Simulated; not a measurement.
# MnO3F: single points with varied inputs

Aim: run MnO3F under a spread of inputs, and see what each costs and gives.

The runs use an electronic-structure code, Gaussian basis; the settings change from run to run.

**1. The geometry**

An earlier B3LYP-D4/def2-SVP relaxation fixed the geometry.

5 atoms, charge 0, spin multiplicity 1.

Atoms are counted from 1 here; the program's logs count them from 0.

Bond lengths: Mn1–O2 1.547 Å, Mn1–O3 1.547 Å, Mn1–O4 1.547 Å, Mn1–F5 1.703 Å. Angles: O2–Mn1–O3 110.5°, O2–Mn1–O4 110.5°, O2–Mn1–F5 108.5°, O3–Mn1–O4 110.5°, O3–Mn1–F5 108.5°, O4–Mn1–F5 108.5°.

Geometry (Å):

```
Mn    0.0220    0.0380    0.0158
O     0.0187   -0.0023    1.5622
O     1.4722    0.0235   -0.5223
O    -0.7314    1.2891   -0.4941
F    -0.7815   -1.3483   -0.5616
```

**2. RPA/cc-pVTZ-DK**

This run has atoms shaken by 0.03 Å, a grid of angular degree 11, the search for lower states set to full.

The input, in.yaml:

```yaml
crystal:
  periodic: [false, false, false]
  atoms:
    - {symbol: Mn, position_ang: [-0.026482, 0.019897, 0.013663]}
    - {symbol: O, position_ang: [0.010312, -0.053121, 1.619336]}
    - {symbol: O, position_ang: [1.483218, 0.035222, -0.480715]}
    - {symbol: O, position_ang: [-0.725358, 1.341381, -0.465364]}
    - {symbol: F, position_ang: [-0.751901, -1.295760, -0.572439]}
basis:
  gaussian: {orbitals: cc-pVTZ-DK, final_grid: {core_spheres: 5, valence_spheres: 4, degree: 11}}
hamiltonian: {xc: {name: HSE06}}
correlation: {method: rpa}
scf: {lower_state_search: full}
```

Command:

```bash
$ dft run in.yaml --threads 4 --pin off --events-out ev --progress --plain --max-ram 3916MiB
```

The log of the run (excerpt; [...] marks lines left out):

```text
Functional definition: HSE06
  name "HSE06"
  cite "Heyd, Scuseria & Ernzerhof, J. Chem. Phys. 118, 8207 (2003) doi:10.1063/1.1564060"
  cite "Krukau, Vydrov, Izmaylov & Scuseria, J. Chem. Phys. 125, 224106 (2006) doi:10.1063/1.2404663"
  cite "Heyd & Scuseria, J. Chem. Phys. 120, 7274 (2004) doi:10.1063/1.1668634"
  cite "Ernzerhof & Perdew, J. Chem. Phys. 109, 3313 (1998) doi:10.1063/1.476928"
  cite "Perdew, Burke & Ernzerhof, Phys. Rev. Lett. 77, 3865 (1996) doi:10.1103/PhysRevLett.77.3865"
  parent pbe
[...]
  # The whole range is PBE's own exchange, as in plane waves. The composition of these papers is wPBEh.
[...]
1296 factors; integrals over basis functions are off by at most 1.1e-3 eV
71 factors; integrals over basis functions are off by at most 2.1e-6 eV
[...]
mean field -40376.66121072 eV, -1483.8149312100 hartree, gradient 2.8e-6 eV, S^2 0.000000; 2 other end points of the search recorded, 0 dependent functions left out
9 core orbitals not correlated: weight in the atoms' cores, before any rotation towards them, 1.000 or more for the frozen orbitals, at most 0.000 for the correlated occupied ones
reference -40303.37847737 eV, -1481.1218404321 hartree; 20, 20 occupied and 159, 159 virtual orbitals, 1296 factors
Total energy: -40372.11291203 eV, -1483.6477843160 hartree
Relativity: scalar
```

Wall time 15 s (4 threads of Arm Neoverse V1, shared host); peak memory 0.58 GiB.

**3. r2SCANh/def2-TZVPP**

Options: relativity set to none, the search for lower states set to light.

The input, in.yaml:

```yaml
crystal:
  periodic: [false, false, false]
  atoms:
    - {symbol: Mn, position_ang: [0.022028, 0.038001, 0.015834]}
    - {symbol: O, position_ang: [0.018727, -0.002277, 1.562223]}
    - {symbol: O, position_ang: [1.472238, 0.023489, -0.522344]}
    - {symbol: O, position_ang: [-0.731448, 1.289086, -0.494082]}
    - {symbol: F, position_ang: [-0.781544, -1.348298, -0.561632]}
basis:
  gaussian: {orbitals: def2-TZVPP}
hamiltonian: {xc: {name: r2SCANh}, pseudopotentials: {relativity: none}}
scf: {lower_state_search: light}
output: {forces: true}
```

The command is unchanged.

The log of the run (excerpt; [...] marks lines left out):

```text
Functional definition: r2SCANh
  name "r2SCANh"
  cite "Bursch, Neugebauer, Ehlert & Grimme, J. Chem. Phys. 156, 134105 (2022) doi:10.1063/5.0086040"
  cite "Furness, Kaplan, Ning, Perdew & Sun, J. Phys. Chem. Lett. 11, 8208 (2020) doi:10.1021/acs.jpclett.0c02405"
  cite "Furness, Kaplan, Ning, Perdew & Sun, J. Phys. Chem. Lett. 11, 9248 (2020) doi:10.1021/acs.jpclett.0c03077"
  parent r2scan
[...]
1078 factors; their error is unknown
[...]
mean field -40175.61949540 eV, -1476.4267844430 hartree, gradient 2.7e-5 eV, S^2 0.000000; 0 other end points of the search recorded, 0 dependent functions left out
[...]
reference -40175.61950589 eV, -1476.4267848285 hartree; 29, 29 occupied and 159, 159 virtual orbitals, 1078 factors
Total energy: -40175.61950589 eV, -1476.4267848285 hartree
Atom 0 at     0.022028     0.038001     0.015834 Å, force    -0.124361    -0.214545    -0.089352 eV/Å
Atom 1 at     0.018727    -0.002277     1.562223 Å, force    -0.003077    -0.007975     0.117188 eV/Å
Atom 2 at     1.472238     0.023489    -0.522344 Å, force     0.108982    -0.005616    -0.043514 eV/Å
Atom 3 at    -0.731448     1.289086    -0.494082 Å, force    -0.060590     0.091771    -0.041339 eV/Å
Atom 4 at    -0.781544    -1.348298    -0.561632 Å, force     0.079046     0.136364     0.057018 eV/Å
Dipole moment:     0.026934     0.046466     0.019359 e Å
```

Run time: 6 s. Hardware: 4 threads of Arm Neoverse V1, shared host.

Largest force 0.264 eV/Å, dipole 0.27 D.

**4. PBE0/x2c-TZVPPall**

This run has D3(BJ) dispersion.

in.yaml: that of step 3 with these lines changed.

```diff
@@ -9,5 +9,5 @@
 basis:
-  gaussian: {orbitals: def2-TZVPP}
-hamiltonian: {xc: {name: r2SCANh}, pseudopotentials: {relativity: none}}
-scf: {lower_state_search: light}
+  gaussian: {orbitals: x2c-TZVPPall}
+hamiltonian: {xc: {name: PBE0}, dispersion: d3bj}
+scf: {omitted_lower_state_checks: [starts]}
 output: {forces: true}
```

The command is unchanged.

The log of the run (excerpt; [...] marks lines left out):

```text
Functional definition: PBE0
  name "PBE0"
  cite "Adamo & Barone, J. Chem. Phys. 110, 6158 (1999) doi:10.1063/1.478522"
  cite "Perdew, Burke & Ernzerhof, Phys. Rev. Lett. 77, 3865 (1996) doi:10.1103/PhysRevLett.77.3865"
  parent pbe
[...]
1143 factors; their error is unknown
[...]
mean field -40377.66331963 eV, -1483.8517580333 hartree, gradient 4.6e-5 eV, S^2 0.000000; 0 other end points of the search recorded, 0 dependent functions left out
[...]
reference -40377.66334789 eV, -1483.8517590719 hartree; 29, 29 occupied and 159, 159 virtual orbitals, 1143 factors
Total energy: -40377.74057668 eV, -1483.8545971774 hartree
Relativity: scalar
Atom 0 at     0.022028     0.038001     0.015834 Å, force     0.133214     0.229817     0.095709 eV/Å
Atom 1 at     0.018727    -0.002277     1.562223 Å, force    -0.004849     0.003828    -0.549556 eV/Å
Atom 2 at     1.472238     0.023489    -0.522344 Å, force    -0.517395    -0.005227     0.185438 eV/Å
Atom 3 at    -0.731448     1.289086    -0.494082 Å, force     0.259706    -0.451524     0.175472 eV/Å
Atom 4 at    -0.781544    -1.348298    -0.561632 Å, force     0.129324     0.223107     0.092937 eV/Å
Dipole moment:     0.031078     0.053615     0.022338 e Å
Checks for a lower state left out: starts
```

It took 3.7 s on 4 threads of Arm Neoverse V1, shared host.

Largest force 0.550 eV/Å, dipole 0.32 D.

**5. The runs in one table**

| level | charge | multiplicity | geometry | functions | energy (eV) | time |
| --- | --- | --- | --- | --- | --- | --- |
| RPA/cc-pVTZ-DK | 0 | 1 | shaken | 188 | -40372.113 | 15 s |
| r2SCANh/def2-TZVPP | 0 | 1 | relaxed | 188 | -40175.620 | 6 s |
| PBE0/x2c-TZVPPall | 0 | 1 | relaxed | 188 | -40377.741 | 3.7 s |

**6. Summary of results**

| quantity | value |
| --- | --- |
| runs | 3 |
| quickest | PBE0/x2c-TZVPPall, 3.7 s |
| slowest | RPA/cc-pVTZ-DK, 15 s |
| spread of total energies, same state and geometry | 202.1 eV |
| dipole, same state and geometry | 0.27 to 0.32 D |

What this shows: Run time spans a factor of 4, from PBE0/x2c-TZVPPall to RPA/cc-pVTZ-DK. The jobs differ in tasks and options as well as level. The totals spread over 202 eV; they can't be compared across methods or bases. Some of these runs are scalar-relativistic and others not, which shifts the totals of all-electron atoms past neon by several eV an atom and more; core potentials, where a basis has them, take the core out of the total altogether. At the B3LYP-D4/def2-SVP geometry and in the same state, the sound runs without point charges leave forces up to 0.55 eV/Å (PBE0/x2c-TZVPPall).
